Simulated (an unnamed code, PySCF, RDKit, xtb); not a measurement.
# CH2BrF: a search for the lowest isomer, part 2 of 2

Task: start from the formula CH2BrF, draw up candidate structures, narrow them down in stages, and characterise the one that lies lowest at 298.15 K.

xtb, the unnamed code and PySCF; isolated molecules. Earlier steps stand in the parts before.

## (13) Electronic excitations (TD-PBE0/def2-SVPD)

An in-house driver calls PySCF's response routines at TD-PBE0/def2-SVPD; it has no typed input.

Output:

```text
coarse grid: 22760 points
cycle   1  E = -2712.4151063380  dE = -8.570e-01  |g| = 4.301e-01  |ddm| = 2.445e+00
cycle   2  E = -2712.3735391592  dE =  4.157e-02  |g| = 6.489e-01  |ddm| = 8.293e-01
cycle   3  E = -2712.4504897691  dE = -7.695e-02  |g| = 3.722e-02  |ddm| = 4.912e-01
cycle   4  E = -2712.4506432613  dE = -1.535e-04  |g| = 1.092e-02  |ddm| = 3.424e-02
cycle   5  E = -2712.4506611023  dE = -1.784e-05  |g| = 6.449e-03  |ddm| = 1.611e-02
cycle   6  E = -2712.4506708109  dE = -9.709e-06  |g| = 5.472e-04  |ddm| = 6.511e-03
final grid: 46632 points
cycle   7  E = -2712.4506671723  dE = -2.510e-08  |g| = 4.414e-04  |ddm| = 1.381e-03
cycle   8  E = -2712.4506671709  dE =  1.447e-09  |g| = 4.263e-04  |ddm| = 7.438e-04
cycle   9  E = -2712.4506671925  dE = -2.167e-08  |g| = 6.358e-05  |ddm| = 3.967e-04
cycle  10  E = -2712.4506671933  dE = -8.072e-10  |g| = 5.412e-06  |ddm| = 5.391e-05
converged SCF energy = -2712.4506671933

Static polarisability (au): isotropic 37.163, principal 32.215 33.548 45.726

Singlet excitations
state   eV       nm        f      main configurations
  1   6.2448    198.5   0.00051   H->L 0.98
  2   6.5721    188.7   0.00088   H-1->L 0.98
  3   7.7905    159.1   0.04674   H->L+1 0.98
  4   8.1314    152.5   0.08590   H-1->L+1 0.98
  5   8.4079    147.5   0.00640   H->L+2 0.94
  6   8.6382    143.5   0.08323   H-2->L 0.41, H-1->L+2 0.38, H->L+3 0.16
  7   8.7043    142.4   0.02435   H->L+3 0.80, H-1->L+2 0.18
  8   8.8998    139.3   0.03840   H->L+4 0.82, H-1->L+3 0.13

Triplet excitations (Tamm-Dancoff, eV): 5.5582 5.8323 7.3214
```

The roots found:

```
excited state  energy (eV)  strength
            1        6.245    0.0005
            2        6.572    0.0009
            3        7.790    0.0467
            4        8.131    0.0859
            5        8.408    0.0064
            6        8.638    0.0832
            7        8.704    0.0244
            8        8.900    0.0384
```

## (14) NMR shieldings (GIAO PBE0/pcSseg-1)

An in-house driver calls PySCF's response routines at GIAO PBE0/pcSseg-1; it has no typed input.

Output:

```text
coarse grid: 22760 points
cycle   1  E = -2712.5213721080  dE = -9.794e-01  |g| = 8.044e-01  |ddm| = 1.919e+00
cycle   2  E = -2712.4831573066  dE =  3.821e-02  |g| = 7.565e-01  |ddm| = 6.097e-01
cycle   3  E = -2712.5589377395  dE = -7.578e-02  |g| = 2.262e-01  |ddm| = 4.604e-01
cycle   4  E = -2712.5667938434  dE = -7.856e-03  |g| = 3.260e-02  |ddm| = 1.085e-01
cycle   5  E = -2712.5668582347  dE = -6.439e-05  |g| = 4.091e-03  |ddm| = 1.832e-02
cycle   6  E = -2712.5668606492  dE = -2.415e-06  |g| = 8.287e-04  |ddm| = 5.656e-03
final grid: 46632 points
cycle   7  E = -2712.5668568644  dE =  1.389e-08  |g| = 1.021e-03  |ddm| = 2.049e-03
cycle   8  E = -2712.5668567486  dE =  1.158e-07  |g| = 1.327e-03  |ddm| = 2.154e-03
cycle   9  E = -2712.5668570479  dE = -2.993e-07  |g| = 9.098e-05  |ddm| = 1.112e-03
cycle  10  E = -2712.5668570497  dE = -1.735e-09  |g| = 1.993e-05  |ddm| = 8.408e-05
cycle  11  E = -2712.5668570498  dE = -1.005e-10  |g| = 4.287e-06  |ddm| = 1.960e-05
converged SCF energy = -2712.5668570498

GIAO shielding tensors (ppm)
atom      isotropic    diamagn.    paramagn.     s11        s22        s33       span
  0 C       91.210     239.147    -147.936     38.257     90.850    144.524    106.267
  1 Br    2142.507    3122.059    -979.552   1389.760   2097.410   2940.350   1550.590
  2 F      366.332     470.703    -104.370    314.923    320.070    464.004    149.080
  3 H       25.255      26.553      -1.298     18.577     25.721     31.467     12.891
  4 H       25.255      27.445      -2.190     18.577     25.721     31.467     12.891
```

Isotropic shieldings, averaged over atoms that the bond graph makes equivalent (absolute, not shifts; non-relativistic, which misses 10 ppm and more beside bromine and heavier atoms):

```csv
atoms,shielding (ppm)
C1,91.2
Br2,2142.5
F3,366.3
"H4, H5",25.26
```

## (15) The cation at the same geometry (PBE0/def2-TZVPD)

File input.yaml:

```yaml
basis:
  gaussian:
    orbitals: def2-TZVPD
crystal:
  periodic: [false, false, false]
  atoms:
    - {symbol: C, position_ang: [-0.519464, -0.451055, 0.758759]}
    - {symbol: Br, position_ang: [1.304012, 0.069683, 1.142756]}
    - {symbol: F, position_ang: [-0.551769, -1.645478, 0.127083]}
    - {symbol: H, position_ang: [-1.035003, -0.526189, 1.714116]}
    - {symbol: H, position_ang: [-0.938906, 0.317918, 0.113096]}
total_charge: 1
magnetization:
  spin_polarized: true
  initial_magnetization: 1
hamiltonian:
  xc: pbe0
```

Launch:

```
dft run input.yaml --threads 2 --pin off --max-ram 4350MiB --events-out events.jsonl --progress --plain --runs-dir runs
```

Output:

```text
Warning: RAYON_NUM_THREADS=2 ignored (pool sized by the plan → 2); use --threads N
Functional definition: PBE0
  name "PBE0"
  parameter a = 0.25
  parameter kappa = 0.804
  parameter beta = 0.06672455060314922
  exchange = (1 - a)*pbe_x(kappa = kappa, mu = beta*pi^2/3) + a*exact_x
  correlation = pbe_c(beta = beta)
945 factors; their error is unknown
mean field evaluation 1: about -73800.2807 eV, gradient 5.3e1 eV
mean field evaluation 2: about -73746.2312 eV, gradient 1.2e2 eV
mean field evaluation 4: about -73810.4193 eV, gradient 1.2e1 eV
mean field evaluation 8: about -73811.0503 eV, gradient 1.3e-1 eV
mean field evaluation 16: about -73811.3682 eV, gradient 1.4e-4 eV
mean field -73811.36815786 eV, -2712.5177486593 hartree, gradient 1.9e-5 eV, S^2 0.753718; 1 other end points of the search recorded, 0 dependent functions left out
reference -73811.36818671 eV, -2712.5177497192 hartree; 26, 25 occupied and 126, 127 virtual orbitals, 945 factors
Total energy: -73811.36818671 eV, -2712.5177497192 hartree
```

It took 20 s on 2 threads of Intel Xeon at 2.50GHz (Skylake/Cascade Lake), shared host; peak memory 0.61 GiB.

Difference from the parent: 10.90 eV.

## (16) The anion at the same geometry (PBE0/def2-TZVPD)

input.yaml, as its differences from that of step 15:

```diff
@@ -1,4 +1,3 @@
 basis:
-  gaussian:
-    orbitals: def2-TZVPD
+  gaussian: {orbitals: def2-TZVPD}
 crystal:
@@ -11,7 +10,5 @@
     - {symbol: H, position_ang: [-0.938906, 0.317918, 0.113096]}
-total_charge: 1
-magnetization:
-  spin_polarized: true
-  initial_magnetization: 1
-hamiltonian:
-  xc: pbe0
+total_charge: -1
+magnetization: {spin_polarized: true, initial_magnetization: 1}
+hamiltonian: {xc: pbe0}
+scf: {lower_state_search: "off"}
```

Launch:

```
dft run input.yaml --threads 2 --pin off --max-ram 4350MiB --events-out events.jsonl --progress --plain --runs-dir runs
```

Output (excerpt; [...] marks lines left out):

```text
Warning: RAYON_NUM_THREADS=2 ignored (pool sized by the plan → 2); use --threads N
Functional definition: PBE0
  name "PBE0"
[...]
945 factors; their error is unknown
[...]
mean field -73821.39088345 eV, -2712.8860770308 hartree, gradient 7.4e-6 eV, S^2 0.751003; 0 other end points of the search recorded, 0 dependent functions left out
reference -73821.39091478 eV, -2712.8860781821 hartree; 27, 26 occupied and 125, 126 virtual orbitals, 945 factors
Total energy: -73821.39091478 eV, -2712.8860781821 hartree
Checks for a lower state left out: stability, starts, cluster_reference, orbital_swaps, neighbouring_geometries, increment
```

Run time: 7.2 s. Hardware: 2 threads of Intel Xeon at 2.50GHz (Skylake/Cascade Lake), shared host.

Parent less the species with the added electron: -0.88 eV. The extra electron isn't bound at this geometry, so the number measures the basis, not the molecule.

## (17) The triplet at the same geometry (PBE0/def2-TZVPD)

File input.yaml:

```yaml
basis:
  gaussian:
    orbitals: def2-TZVPD
crystal:
  periodic: [false, false, false]
  atoms:
    - {symbol: C, position_ang: [-0.519464, -0.451055, 0.758759]}
    - {symbol: Br, position_ang: [1.304012, 0.069683, 1.142756]}
    - {symbol: F, position_ang: [-0.551769, -1.645478, 0.127083]}
    - {symbol: H, position_ang: [-1.035003, -0.526189, 1.714116]}
    - {symbol: H, position_ang: [-0.938906, 0.317918, 0.113096]}
magnetization:
  spin_polarized: true
  initial_magnetization: 2
hamiltonian:
  xc: pbe0
```

Launch:

```
dft run input.yaml --threads 2 --pin off --max-ram 4350MiB --events-out events.jsonl --progress --plain --runs-dir runs
```

Output:

```text
Warning: RAYON_NUM_THREADS=2 ignored (pool sized by the plan → 2); use --threads N
Functional definition: PBE0
  name "PBE0"
  parameter a = 0.25
  parameter kappa = 0.804
  parameter beta = 0.06672455060314922
  exchange = (1 - a)*pbe_x(kappa = kappa, mu = beta*pi^2/3) + a*exact_x
  correlation = pbe_c(beta = beta)
945 factors; their error is unknown
mean field evaluation 1: about -73812.8998 eV, gradient 2.8e1 eV
mean field evaluation 2: about -73802.6182 eV, gradient 5.1e1 eV
mean field evaluation 4: about -73816.1959 eV, gradient 4.2e0 eV
mean field evaluation 8: about -73816.2875 eV, gradient 1.9e-1 eV
mean field evaluation 16: about -73816.6096 eV, gradient 5.1e-4 eV
mean field evaluation 32: about -73816.6096 eV, gradient 1.6e-5 eV
mean field -73816.60962277 eV, -2712.7103689419 hartree, gradient 1.6e-5 eV, S^2 2.005121; 2 other end points of the search recorded, 0 dependent functions left out
reference -73816.60967109 eV, -2712.7103707176 hartree; 27, 25 occupied and 125, 127 virtual orbitals, 945 factors
Total energy: -73816.60967109 eV, -2712.7103707176 hartree
```

Run time: 21 s. Hardware: 2 threads of Intel Xeon at 2.50GHz (Skylake/Cascade Lake), shared host; peak memory 0.62 GiB.

It lies 5.66 eV above the singlet.

## (18) Stability of the closed-shell solution (PBE0/def2-SVP)

File run.py:

```python
from pyscf import gto, dft

molecule = gto.M(
    atom=[
    ('C', (-0.519464, -0.451055, 0.758759)),
    ('Br', (1.304012, 0.069683, 1.142756)),
    ('F', (-0.551769, -1.645478, 0.127083)),
    ('H', (-1.035003, -0.526189, 1.714116)),
    ('H', (-0.938906, 0.317918, 0.113096)),
],
    verbose=3,
    basis='def2-svp',
    max_memory=3100,
)

myscf = dft.RKS(molecule, xc='pbe0')
myscf = myscf.density_fit(auxbasis='def2-universal-jkfit')
myscf.grids.level = 3
myscf.max_cycle = 100
myscf.kernel()
if not myscf.converged:
    myscf = myscf.newton().run(myscf.mo_coeff, myscf.mo_occ)

e_tot = myscf.e_tot
print(f'total energy: {e_tot:.8f} hartree')
mo_i, mo_e, stable_i, stable_e = myscf.stability(internal=True, external=True, return_status=True)
print('stable: internal', stable_i, 'external', stable_e)
```

Launch:

```
OMP_NUM_THREADS=2 python run.py
```

Output:

```text
converged SCF energy = -2712.4337952111
total energy: -2712.43379521 hartree
<class 'pyscf.df.df_jk.DFRKS'> wavefunction is stable in the internal stability analysis
<class 'pyscf.df.df_jk.DFRKS'> wavefunction is stable in the real -> complex stability analysis
<class 'pyscf.df.df_jk.DFRKS'> wavefunction is stable in the RHF/RKS -> UHF/UKS stability analysis
stable: internal True external True
```

## (19) What came out

What follows sums up all 2 parts.

```
                                                    quantity                                                                   value
                                      lowest structure found                                                       FCBr, singlet, Cs
                                                      funnel  17 starts, 7 minima at GFN2-xTB, 7 screening runs, 3 relaxed, 1 ranked
harmonic wavenumbers, lowest and highest (PBE0-D4/def2-TZVP)                                                       317 and 3188 cm⁻¹
                         rotational constants, same geometry                                               1.355, 0.125, 0.1171 cm⁻¹
                             dipole moment (PBE0/def2-TZVPD)                                                                  1.75 D
                               HOMO energy (PBE0/def2-TZVPD)                                                                -8.32 eV
                               LUMO energy (PBE0/def2-TZVPD)                                                                -0.47 eV
                             HOMO–LUMO gap (PBE0/def2-TZVPD)                                                                 7.85 eV
                       lowest excitation (TD-PBE0/def2-SVPD)                                                     6.24 eV (f = 0.001)
                strongest of the states computed, same level                                                     8.13 eV (f = 0.086)
         lowest triplet excitation, same level, Tamm-Dancoff                                                                 5.56 eV
                                  vertical ionisation energy                                                                10.90 eV
                                  vertical electron affinity                      -0.88 eV (unbound: the value depends on the basis)
                               vertical triplet less singlet                                                                +5.66 eV
```

**Reading.** The search ends on `FCBr`. Only this structure reached the final ranking, so no rival was compared at the last level. Measured dipole moment: 1.739 D (NIST CCCBDB Release 22 (SRD 101), experimental dipoles); the calculated dipole moment, 1.75 D, differs by +0.01 D. Lowest found is not proven lowest: the search is finite, and each finalist counts with one conformer.
